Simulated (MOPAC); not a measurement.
# MoH2O4 (molybdic acid): PM6

What is the adiabatic ionisation energy of MoH2O4 (molybdic acid) at PM6? 

Program for the calculation: MOPAC 23.2.5.

1 further run of the same task is left out (set aside as unsound or not needed).

**Experimental background.**

NIST-JANAF tables quotes, for the gas at 298.15 K: heat of formation -203.4 kcal/mol.

The results are compared with them further down.

## Step 1: The molecule

MoH2O4 has 7 atoms, charge 0, and is taken as a singlet. As SMILES, `[O]=[Mo](=[O])([OH])[OH]`. All atoms were displaced at random from a relaxed shape. The run starts from this shape.

Bond lengths: O1–Mo2 1.672 Å, Mo2–O3 1.651 Å, Mo2–O4 1.755 Å, Mo2–O5 1.793 Å, O4–H6 0.942 Å, O5–H7 0.961 Å. Angles: O1–Mo2–O3 109.5°, O1–Mo2–O4 109.9°, O1–Mo2–O5 108.5°, O3–Mo2–O4 108.6°, O3–Mo2–O5 108.1°, O4–Mo2–O5 112.2°, Mo2–O4–H6 169.7°, Mo2–O5–H7 167.7°.

## Step 2: A structure relaxation at PM6

File h2moo4.mop:

```
GNORM=0.02 PRECISE MULLIK DISP CYCLES=300 PM6 AUX(PRECISION=9) THREADS=1
H2MoO4

O     -0.186791 +1    -1.921604 +1    -0.118750 +1
Mo     0.084852 +1    -0.310685 +1     0.234988 +1
O      0.864260 +1    -0.189698 +1     1.685677 +1
O     -1.444767 +1     0.542735 +1     0.348435 +1
O      1.152958 +1     0.377832 +1    -1.030109 +1
H     -2.303388 +1     0.886171 +1     0.528653 +1
H      1.852375 +1     0.594542 +1    -1.651816 +1
```

On the command line:

```
$ mopac h2moo4.mop
```

h2moo4.out, shortened:

```text
MOPAC v23.2.5
PM6 CALCULATION RESULTS
[...]
 *  GNORM      - EXIT WHEN GRADIENT NORM DROPS BELOW 0.020
[...]
           Empirical Formula: H2 O4 Mo  =     7 atoms
      MOLECULAR POINT GROUP   :   Cs
[...]
 CYCLE:     1 TIME:   0.000 TIME LEFT:  2.00D  GRAD.:   145.057 HEAT: -186.4645
[...]
 CYCLE:    29 TIME:   0.000 TIME LEFT:  2.00D  GRAD.:     0.017 HEAT: -196.4345
[...]
     SCF FIELD WAS ACHIEVED
[...]
                              SUM =       -196.43446 KCAL/MOL = FINAL HEAT OF FORMATION
          TOTAL ENERGY            =      -1389.33391 EV
          ELECTRONIC ENERGY       =      -3625.32851 EV
          CORE-CORE REPULSION     =       2235.99460 EV
          COSMO AREA              =        109.98 SQUARE ANGSTROMS
          COSMO VOLUME            =         96.87 CUBIC ANGSTROMS
          GRADIENT NORM           =          0.01703          =       0.00644 PER ATOM
          IONIZATION POTENTIAL    =         10.954295 EV
          HOMO LUMO ENERGIES (EV) =        -10.954 -0.190
          NO. OF FILLED LEVELS    =         16
          MOLECULAR WEIGHT        =        161.9534         POINT GROUP:  C2v
[...]
                             CARTESIAN COORDINATES
   1    O       -0.180697801    -1.965741249    -0.083173722
   2   Mo        0.101120026    -0.325267941     0.243237443
   3    O        0.892306733    -0.244439630     1.741440528
   4    O       -1.531160981     0.602107204     0.328171581
   5    O        1.187361305     0.418822228    -1.097667079
   6    H       -2.360868476     0.949692796     0.488275293
   7    H        1.822258801     0.667386909    -1.705941150
           Empirical Formula: H2 O4 Mo  =     7 atoms
      MOLECULAR POINT GROUP   :   C2v
[...]
              NET ATOMIC CHARGES AND DIPOLE CONTRIBUTIONS
  ATOM NO.   TYPE          CHARGE      No. of ELECS.   s-Pop       p-Pop       d-Pop
    1          O          -0.465370        6.4654     1.71705     4.74832
    2         Mo           1.373434        4.6266     0.20082     0.68132     3.74442
    3          O          -0.465389        6.4654     1.71705     4.74834
    4          O          -0.569673        6.5697     1.59516     4.97452
    5          O          -0.569684        6.5697     1.59517     4.97452
    6          H           0.348341        0.6517     0.65166
    7          H           0.348341        0.6517     0.65166
 DIPOLE           X         Y         Z       TOTAL
 POINT-CHG.    -0.884     2.707    -2.034     3.499
 HYBRID        -0.176     0.539    -0.405     0.697
 SUM           -1.060     3.246    -2.439     4.196
[...]
 * JOB ENDED NORMALLY *
[...]
```

Run time: 0.1 s. Hardware: 1 thread of Arm Neoverse V1, shared host.

Steps, from the record of the run:

```
step  energy from the first frame kept (eV)  largest force (eV/Å)
   0                                 0.0000                4.0412
   2                                -0.3498                1.3528
   4                                -0.4081                0.6618
   6                                -0.4274                0.3154
   8                                -0.4307                0.0497
  10                                -0.4316                0.0332
  12                                -0.4318                0.0237
  14                                -0.4321                0.0293
  16                                -0.4322                0.0123
  18                                -0.4322                0.0155
  20                                -0.4323                0.0087
  22                                -0.4323                0.0033
  24                                -0.4323                0.0033
  26                                -0.4323                0.0011
  28                                -0.4323                0.0005
```

After the run. Bond lengths: O1–Mo2 1.696 Å, Mo2–O3 1.696 Å, Mo2–O4 1.879 Å, Mo2–O5 1.879 Å, O4–H6 0.914 Å, O5–H7 0.914 Å. Angles: O1–Mo2–O3 107.1°, O1–Mo2–O4 110.0°, O1–Mo2–O5 110.0°, O3–Mo2–O4 110.0°, O3–Mo2–O5 110.0°, O4–Mo2–O5 109.8°, Mo2–O4–H6 169.9°, Mo2–O5–H7 169.9°.

## Step 3: The doublet cation: a structure relaxation at PM6

File mol.mop:

```
PM6 CHARGE=1 CYCLES=300 DISP UHF DOUBLET GNORM=0.05 AUX(PRECISION=9) THREADS=1
H2MoO4

O     -0.180698 1    -1.965741 1    -0.083174 1
Mo     0.101120 1    -0.325268 1     0.243237 1
O      0.892307 1    -0.244440 1     1.741441 1
O     -1.531161 1     0.602107 1     0.328172 1
O      1.187361 1     0.418822 1    -1.097667 1
H     -2.360868 1     0.949693 1     0.488275 1
H      1.822259 1     0.667387 1    -1.705941 1
```

On the command line:

```
$ mopac mol.mop
```

mol.out, shortened:

```text
MOPAC v23.2.5
PM6 CALCULATION RESULTS
[...]
 *  GNORM      - EXIT WHEN GRADIENT NORM DROPS BELOW 0.050
[...]
           Empirical Formula: H2 O4 Mo  =     7 atoms
      MOLECULAR POINT GROUP   :   C2v
[...]
 CYCLE:     1 TIME:   0.008 TIME LEFT:  2.00D  GRAD.:   145.954 HEAT:  39.01492
[...]
 CYCLE:    28 TIME:   0.008 TIME LEFT:  2.00D  GRAD.:     0.046 HEAT:  32.30894
[...]
     SCF FIELD WAS ACHIEVED
[...]
                              SUM =         32.30893 KCAL/MOL = FINAL HEAT OF FORMATION
          TOTAL ENERGY            =      -1379.41466 EV
          ELECTRONIC ENERGY       =      -3610.79496 EV
          CORE-CORE REPULSION     =       2231.38029 EV
          COSMO AREA              =        111.32 SQUARE ANGSTROMS
          COSMO VOLUME            =         97.96 CUBIC ANGSTROMS
          GRADIENT NORM           =          0.04586          =       0.01733 PER ATOM
          IONIZATION POTENTIAL    =         16.614656 EV
          ALPHA SOMO LUMO (EV)    =        -17.637 -5.880
          BETA  SOMO LUMO (EV)    =        -16.615 -8.793
          NO. OF ALPHA ELECTRONS  =         16
          NO. OF BETA  ELECTRONS  =         15
          MOLECULAR WEIGHT        =        161.9534         POINT GROUP:  C2v
[...]
              NET ATOMIC CHARGES AND DIPOLE CONTRIBUTIONS
  ATOM NO.   TYPE          CHARGE      No. of ELECS.   s-Pop       p-Pop       d-Pop
    1          O          -0.090658        6.0907     1.77495     4.31571
    2         Mo           1.318730        4.6813     0.17704     0.62782     3.87641
    3          O          -0.090688        6.0907     1.77500     4.31569
    4          O          -0.460082        6.4601     1.60470     4.85538
    5          O          -0.460157        6.4602     1.60473     4.85543
    6          H           0.391420        0.6086     0.60858
    7          H           0.391434        0.6086     0.60857
 DIPOLE           X         Y         Z       TOTAL
 POINT-CHG.    -0.535     1.637    -1.231     2.117
 HYBRID        -0.210     0.645    -0.484     0.834
 SUM           -0.745     2.282    -1.715     2.950
[...]
                    (S**2)  =    0.906899
[...]
 * JOB ENDED NORMALLY *
[...]
```

Wall time 0.12 s (1 thread of Arm Neoverse V1, shared host).

Steps, from the record of the run:

```
step  energy from the first frame kept (eV)  largest force (eV/Å)
   0                                 0.0000                4.7451
   2                                -0.2723                0.6361
   4                                -0.2822                0.2797
   6                                -0.2882                0.0907
   8                                -0.2900                0.0365
  10                                -0.2904                0.0261
  12                                -0.2906                0.0177
  14                                -0.2907                0.0103
  16                                -0.2907                0.0093
  18                                -0.2908                0.0061
  20                                -0.2908                0.0055
  22                                -0.2908                0.0047
  24                                -0.2908                0.0031
  26                                -0.2908                0.0016
  27                                -0.2908                0.0010
```

After the run. Bond lengths: O1–Mo2 1.758 Å, Mo2–O3 1.758 Å, Mo2–O4 1.821 Å, Mo2–O5 1.821 Å, O4–H6 0.954 Å, O5–H7 0.954 Å. Angles: O1–Mo2–O3 97.2°, O1–Mo2–O4 110.5°, O1–Mo2–O5 110.5°, O3–Mo2–O4 110.5°, O3–Mo2–O5 110.5°, O4–Mo2–O5 116.1°, Mo2–O4–H6 175.1°, Mo2–O5–H7 175.2°.

## Step 4: Results

Level: PM6.

| quantity | value |
| --- | --- |
| run 1, PM6: total energy at the end | -51.05708 Eh |
| run 1, PM6: dipole moment | 4.20 D |
| run 1, PM6: HOMO energy | -10.95 eV |
| run 1, PM6: LUMO energy | -0.19 eV |
| run 1, PM6: HOMO–LUMO gap | 10.76 eV |
| run 1, PM6: heat of formation | -196.4 kcal/mol |
| doublet cation: total energy at the end | -50.69255 Eh |
| doublet cation: HOMO energy (over α and β) | -16.61 eV |
| doublet cation: LUMO energy (over α and β) | -8.79 eV |
| doublet cation: heat of formation | 32.3 kcal/mol |
| doublet cation: ⟨S²⟩ | 0.907 |
| adiabatic ionisation energy (to the doublet cation, no zero-point term) | 9.919 eV |

What this shows: The adiabatic ionisation energy (to the doublet cation, no zero-point term) is 9.92 eV (957 kJ/mol). The optimisation (run 1, PM6) took 28 steps and changed the energy by -0.432 eV. Mulliken charges (run 1, PM6) run from -0.64 on O5 to +1.58 on Mo2. The measured heat of formation at 298 K is -203.4 kcal/mol (NIST-JANAF tables); the method is off by +7.0 kcal/mol. ⟨S²⟩ (doublet cation) is 0.91 where a pure doublet has 0.75: the reference is spin-contaminated. The optimisation (doublet cation) took 27 steps and changed the energy by -0.291 eV.
